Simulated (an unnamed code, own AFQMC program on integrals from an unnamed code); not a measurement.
# GeH2O (singlet): quantum Monte Carlo beside coupled cluster at distance Ge1–O2 = 6.163 Å, cc-pVDZ, part 2 of 2

unnamed code, Gaussian basis, and an in-house AFQMC program on its integrals; all values are calculated; cc-pVDZ, frozen cores. The steps go on from the part before.

## Step 12: UHF

The input, in.yaml:

```yaml
crystal:
  periodic: [false, false, false]
  atoms:
    - {symbol: Ge, position_ang: [0.000000, -0.521422, 3.114827]}
    - {symbol: O, position_ang: [0.000000, 0.156108, -3.010818]}
    - {symbol: H, position_ang: [0.000000, 1.059505, 3.355241]}
    - {symbol: H, position_ang: [0.000000, -0.694192, -3.459250]}
basis:
  gaussian: {orbitals: cc-pVDZ}
magnetization: {spin_polarized: true, initial_magnetization: 0}
hamiltonian: {xc: hf}
output: {orbitals: {seedname: orbitals}}
```

Run with:

```bash
$ dft run in.yaml --threads 1 --pin off --events-out ev --progress --plain --max-ram 1382MiB
```

The log of the run, cut to the lines that bear on the results:

```text
Functional definition: HF
  name "HF"
  cite "Fock, Z. Phys. 61, 126 (1930) doi:10.1007/BF01340294"
  parent pbe
[...]
548 factors; integrals over basis functions are off by at most 1.1e-3 eV
[...]
mean field -58538.68235663 eV, -2151.2568976622 hartree, gradient 4.4e-6 eV, S^2 1.015894; 9 other end points of the search recorded, 0 dependent functions left out
reference -58538.68235663 eV, -2151.2568976622 hartree; 21, 21 occupied and 30, 30 virtual orbitals, 548 factors
Total energy: -58538.68235663 eV, -2151.2568976622 hartree
```

Run time: 4.5 s. Hardware: 1 thread of Intel Xeon 6975P-C (Granite Rapids), shared host.

From the report: ⟨S²⟩ of the determinant 1.016 (pure singlet: 0.00). The determinant is far from a pure spin state, so its energy mixes those of several spin states (harmless only where they are near-degenerate, as at dissociation).

## Step 13: CCSD(T) on UHF

Edit in.yaml of step 12 so:

```diff
@@ -10,3 +10,2 @@
 magnetization: {spin_polarized: true, initial_magnetization: 0}
-hamiltonian: {xc: hf}
-output: {orbitals: {seedname: orbitals}}
+correlation: {method: ccsd_t, electrons: outside_noble_gas, hamiltonian_folder: ham}
```

The command is unchanged.

The log of the run, cut to the lines that bear on the results:

```text
Functional definition: HF
  name "HF"
  cite "Fock, Z. Phys. 61, 126 (1930) doi:10.1007/BF01340294"
  parent pbe
[...]
548 factors; integrals over basis functions are off by at most 1.1e-3 eV
[...]
mean field -58538.68235663 eV, -2151.2568976622 hartree, gradient 1.0e-6 eV, S^2 1.015894; 29 other end points of the search recorded, 0 dependent functions left out
determinant -58538.68235663 eV, -2151.2568976622 hartree, with singles and doubles -58545.36956481 eV, -2151.5026480299 hartree
determinant -58538.67922762 eV, -2151.2567826731 hartree, with singles and doubles -58545.36664832 eV, -2151.5025408510 hartree
determinant -58538.67410228 eV, -2151.2565943203 hartree, with singles and doubles -58545.36223775 eV, -2151.5023787656 hartree
determinant -58538.67212769 eV, -2151.2565217554 hartree, with singles and doubles -58545.36041837 eV, -2151.5023119044 hartree
[...]
determinant -58538.68235663 eV, -2151.2568976622 hartree, with singles and doubles -58545.36958689 eV, -2151.5026488413 hartree
determinant -58538.67922762 eV, -2151.2567826731 hartree, with singles and doubles -58545.36665696 eV, -2151.5025411686 hartree
determinant -58538.67410228 eV, -2151.2565943203 hartree, with singles and doubles -58545.36224357 eV, -2151.5023789793 hartree
determinant -58538.67212769 eV, -2151.2565217554 hartree, with singles and doubles -58545.36042577 eV, -2151.5023121764 hartree
15 core orbitals not correlated: weight in the atoms' cores, before any rotation towards them, 1.000 or more for the frozen orbitals, at most 0.000 for the correlated occupied ones
reference -58538.68235663 eV, -2151.2568976622 hartree; 6, 6 occupied and 30, 30 virtual orbitals, 548 factors
second order -5.69782345 eV of doubles, -0.00000000 eV of singles
cycle   1  -6.68722476 eV  change    5.5e-6 eV  update   4.7e-6
perturbative correction -0.08479749 eV, -0.0031162503 hartree
Total energy: -58545.45437888 eV, -2151.5057648897 hartree
```

Wall time 21 s (1 thread of Intel Xeon 6975P-C (Granite Rapids), shared host).

From the report: ⟨S²⟩ of the determinant 1.016 (pure singlet: 0.00); correlation -6.7720 eV; T1 0.010; largest double amplitude 0.08. The determinant is far from a pure spin state, so its energy mixes those of several spin states (harmless only where they are near-degenerate, as at dissociation).

This run also writes the integrals to the folder ham.

## Step 14: CCSDT(Q) on UHF

Edit in.yaml of step 13 so:

```diff
@@ -10,2 +10,2 @@
 magnetization: {spin_polarized: true, initial_magnetization: 0}
-correlation: {method: ccsd_t, electrons: outside_noble_gas, hamiltonian_folder: ham}
+correlation: {method: ccsdt_q, electrons: outside_noble_gas}
```

Same command.

The log of the run, cut to the lines that bear on the results:

```text
Functional definition: HF
  name "HF"
  cite "Fock, Z. Phys. 61, 126 (1930) doi:10.1007/BF01340294"
  parent pbe
[...]
875 factors; integrals over basis functions are off by at most 1.6e-7 eV
[...]
mean field -58538.68238886 eV, -2151.2568988467 hartree, gradient 2.0e-10 eV, S^2 1.015894; 29 other end points of the search recorded, 0 dependent functions left out
determinant -58538.68238886 eV, -2151.2568988467 hartree, with singles and doubles -58545.36960701 eV, -2151.5026495809 hartree
determinant -58538.67925984 eV, -2151.2567838573 hartree, with singles and doubles -58545.36669093 eV, -2151.5025424169 hartree
determinant -58538.67413459 eV, -2151.2565955077 hartree, with singles and doubles -58545.36228000 eV, -2151.5023803182 hartree
determinant -58538.67216027 eV, -2151.2565229528 hartree, with singles and doubles -58545.36046079 eV, -2151.5023134635 hartree
[...]
determinant -58538.67925984 eV, -2151.2567838573 hartree, with singles and doubles -58545.36669917 eV, -2151.5025427196 hartree
determinant -58538.67413459 eV, -2151.2565955077 hartree, with singles and doubles -58545.36228560 eV, -2151.5023805239 hartree
determinant -58538.67216027 eV, -2151.2565229528 hartree, with singles and doubles -58545.36046817 eV, -2151.5023137345 hartree
15 core orbitals not correlated: weight in the atoms' cores, before any rotation towards them, 1.000 or more for the frozen orbitals, at most 0.000 for the correlated occupied ones
reference -58538.68238886 eV, -2151.2568988467 hartree; 6, 6 occupied and 30, 30 virtual orbitals, 875 factors
second order -5.69785429 eV of doubles, -0.00000000 eV of singles
cycle   1  -6.39139847 eV  change   -6.9e-1 eV  update   6.7e-2
[...]
cycle   9  -6.78891947 eV  change    7.0e-9 eV  update   1.2e-6
perturbative correction -0.00771145 eV, -0.0002833905 hartree
Total energy: -58545.47901978 eV, -2151.5066704261 hartree
```

Run time: 79 s. Hardware: 1 thread of Intel Xeon 6975P-C (Granite Rapids), shared host; peak memory 0.62 GiB.

From the report: ⟨S²⟩ of the determinant 1.016 (pure singlet: 0.00); correlation -6.7966 eV; T1 0.010; largest double amplitude 0.08. The determinant is far from a pure spin state, so its energy mixes those of several spin states (harmless only where they are near-degenerate, as at dissociation).

## Step 15: Phaseless AFQMC, CISD trial on UHF

It reads the integrals that the CCSD(T) run on this determinant wrote.

Run with:

```bash
$ afqmc ham --method phaseless --trial cisd --walkers 60 --populations 1 --least-time 40 --time-step 0.005 --steps-per-block 50 --equilibration-blocks 40 --max-blocks 300 --target-error 0.00084 --factor-cut 1e-05 --start spin_pure --seed 2208 --release-times 0.24,0.51,0.99,1.62,2.4 --release-step 0.03 --release-every 4 --taylor-order 6
```

The log of the run:

```text
orbitals 36  electrons 6 6  factors 237 of 548
reference energy -2151.25689766 Eh
CCSD correlation -0.24575088 Eh in 13 cycles, weight of the determinant in the CISD state 0.8945
energy of the start -2151.502173 Eh
 block  time / (1/Eh)  mean weight  energy / Eh
     1     0.250  1.0002  -2151.499046
     2     0.500  0.9998  -2151.500373
     3     0.750  0.9986  -2151.502077
     4     1.000  1.0008  -2151.500667
     5     1.250  1.0024  -2151.503722
     6     1.500  1.0003  -2151.505602
     7     1.750  1.0009  -2151.505835
     8     2.000  1.0010  -2151.502011
     9     2.250  0.9987  -2151.506062
    10     2.500  1.0039  -2151.505592
    11     2.750  0.9999  -2151.505203
    16     4.000  0.9996  -2151.506606
    21     5.250  0.9980  -2151.508163
    26     6.500  1.0011  -2151.508080
    31     7.750  0.9978  -2151.502866
    36     9.000  0.9997  -2151.508717
    41    10.250  0.9973  -2151.506296
    46    11.500  1.0019  -2151.509643
    51    12.750  1.0020  -2151.506048
    56    14.000  1.0021  -2151.502216
    61    15.250  0.9999  -2151.509319
    66    16.500  0.9987  -2151.511623
    71    17.750  1.0013  -2151.510730
    76    19.000  1.0016  -2151.506548
    81    20.250  1.0023  -2151.509070
    86    21.500  1.0005  -2151.507321
    91    22.750  1.0017  -2151.504031
    96    24.000  0.9993  -2151.506807
   101    25.250  1.0001  -2151.503567
   106    26.500  0.9998  -2151.507362
   111    27.750  1.0012  -2151.511893
   116    29.000  1.0040  -2151.502949
   121    30.250  0.9984  -2151.512000
   126    31.500  1.0004  -2151.502725
   131    32.750  0.9997  -2151.508891
   136    34.000  1.0007  -2151.503786
   141    35.250  1.0028  -2151.504562
   146    36.500  0.9993  -2151.500078
   151    37.750  0.9992  -2151.504485
   156    39.000  0.9958  -2151.505498
   161    40.250  0.9969  -2151.503375
   166    41.500  0.9973  -2151.505443
   171    42.750  0.9967  -2151.504164
   176    44.000  1.0002  -2151.500241
   181    45.250  1.0008  -2151.504620
   186    46.500  0.9983  -2151.503762
   191    47.750  1.0016  -2151.505633
   196    49.000  1.0007  -2151.505252
blocks merged  error / Eh  count
     1  0.000227  160
     2  0.000244  80
     4  0.000280  40
     8  0.000302  20
    16  0.000379  10
released: time / (1/Eh)  energy / Eh  error  mean overlap
  0.24  -2151.506897  0.000440  0.9803
  0.51  -2151.506251  0.000391  0.9839
  0.99  -2151.506907  0.000469  0.9834
  1.62  -2151.507337  0.000413  0.9539
  2.40  -2151.506069  0.000642  0.9695
energy -2151.506030 +/- 0.000302 Eh
```

Energy -58545.4616 ± 0.0082 eV. The run doesn't count as converged. Caveats: constraint bias not in the error; halves of the run differ. The error still grows with block length (0.0076 to 0.0103 eV), so the bar may be too small.

## Step 16: Phaseless AFQMC, single-determinant trial on UHF

It reads the integrals that the CCSD(T) run on this determinant wrote.

Run with:

```bash
$ afqmc ham --method phaseless --trial hf --walkers 120 --populations 1 --least-time 40 --time-step 0.005 --steps-per-block 20 --equilibration-blocks 160 --max-blocks 600 --target-error 0.00252 --factor-cut 1e-05 --start spin_pure --seed 6052 --taylor-order 6
```

The log of the run:

```text
orbitals 36  electrons 6 6  factors 237 of 548
reference energy -2151.25689766 Eh
CCSD correlation -0.24575088 Eh in 13 cycles, weight of the determinant in the CISD state 0.8945
energy of the start -2151.257153 Eh
 block  time / (1/Eh)  mean weight  energy / Eh
     1     0.100  1.0012  -2151.323940
     2     0.200  1.0035  -2151.364469
     3     0.300  1.0022  -2151.395315
     4     0.400  1.0013  -2151.423251
     5     0.500  1.0018  -2151.472224
     6     0.600  1.0016  -2151.497462
     7     0.700  1.0013  -2151.472946
     8     0.800  1.0007  -2151.492504
     9     0.900  1.0016  -2151.494426
    10     1.000  0.9993  -2151.497435
    15     1.500  0.9992  -2151.505094
    29     2.900  1.0002  -2151.486387
    43     4.300  0.9992  -2151.509787
    57     5.700  1.0006  -2151.514468
    71     7.100  1.0019  -2151.511068
    85     8.500  0.9979  -2151.509905
    99     9.900  0.9989  -2151.504088
   113    11.300  1.0004  -2151.526137
   127    12.700  1.0025  -2151.484338
   141    14.100  0.9998  -2151.531144
   155    15.500  1.0044  -2151.544116
   169    16.900  1.0013  -2151.474029
   183    18.300  0.9990  -2151.497752
   197    19.700  0.9991  -2151.531644
   211    21.100  1.0004  -2151.506596
   225    22.500  1.0008  -2151.513214
   239    23.900  1.0026  -2151.505534
   253    25.300  1.0013  -2151.495490
   267    26.700  1.0009  -2151.493133
   281    28.100  0.9980  -2151.498568
   295    29.500  1.0017  -2151.498998
   309    30.900  0.9997  -2151.512058
   323    32.300  0.9980  -2151.506265
   337    33.700  0.9985  -2151.525301
   351    35.100  1.0019  -2151.519801
   365    36.500  1.0014  -2151.523822
   379    37.900  1.0001  -2151.539975
   393    39.300  1.0008  -2151.492406
   407    40.700  0.9925  -2151.523571
   421    42.100  1.0016  -2151.533166
   435    43.500  0.9981  -2151.491753
   449    44.900  0.9978  -2151.474004
   463    46.300  1.0011  -2151.509485
   477    47.700  0.9994  -2151.490009
   491    49.100  0.9987  -2151.511524
   505    50.500  1.0020  -2151.478695
   519    51.900  0.9987  -2151.504460
   533    53.300  0.9930  -2151.523692
   547    54.700  0.9989  -2151.511235
blocks merged  error / Eh  count
     1  0.000979  400
     2  0.001269  200
     4  0.001570  100
     8  0.001753  50
    16  0.001940  25
    32  0.002158  12
energy -2151.504779 +/- 0.001940 Eh
```

Energy -58545.4276 ± 0.0528 eV. Caveats: constraint bias not in the error.

## Step 17: AFQMC on the ladder

On the RHF determinant, counted from CCSDT(Q) (a yardstick, not exact):

```
                                                             level  energy (eV)  from CCSDT(Q) (meV)  statistical error (meV)
                                                                HF  -58533.0853             +12470.1                                  
                                                               MP2  -58545.1068               +448.7                                  
                                                              CCSD  -58544.4326              +1122.9                                  
                                                           CCSD(T)  -58548.0236              -2468.2                                  
                                                          CCSDT(Q)  -58545.5554                  0.0                                  
Phaseless AFQMC, single-determinant trial, step 0.005, 120 walkers  -58542.7976              +2757.9                    135.0
```

On the UHF determinant, counted from CCSDT(Q) (a yardstick, not exact):

```
                                                             level  energy (eV)  from CCSDT(Q) (meV)  statistical error (meV)
                                                                HF  -58538.6824              +6796.7                                  
                                                               MP2  -58544.3802              +1098.8                                  
                                                              CCSD  -58545.3696               +109.4                                  
                                                           CCSD(T)  -58545.4544                +24.6                                  
                                                          CCSDT(Q)  -58545.4790                  0.0                                  
Phaseless AFQMC, single-determinant trial, step 0.005, 120 walkers  -58545.4276                +51.5                     52.8
```

The functionals' totals stand on their own zeros and serve differences with other points: PBE -58581.352 eV; r2SCAN -58590.889 eV; PBE0 -58582.979 eV; B3LYP -58593.715 eV; wB97M-V -58588.419 eV; B2PLYP -58579.267 eV.

## Step 18: Outcome

This closing draws on all 2 parts.

| quantity | value |
| --- | --- |
| CCSD(T) on RHF from CCSDT(Q) | -2468.2 meV |
| Phaseless AFQMC, single-determinant trial on RHF from CCSDT(Q) | +2757.9 ± 135.0 meV |
| CCSD(T) on UHF from CCSDT(Q) | +24.6 meV |
| Phaseless AFQMC, single-determinant trial on UHF from CCSDT(Q) | +51.5 ± 52.8 meV |

**Reading.** Error bars are statistical and leave out the constraint, the time step and what remains of the start.
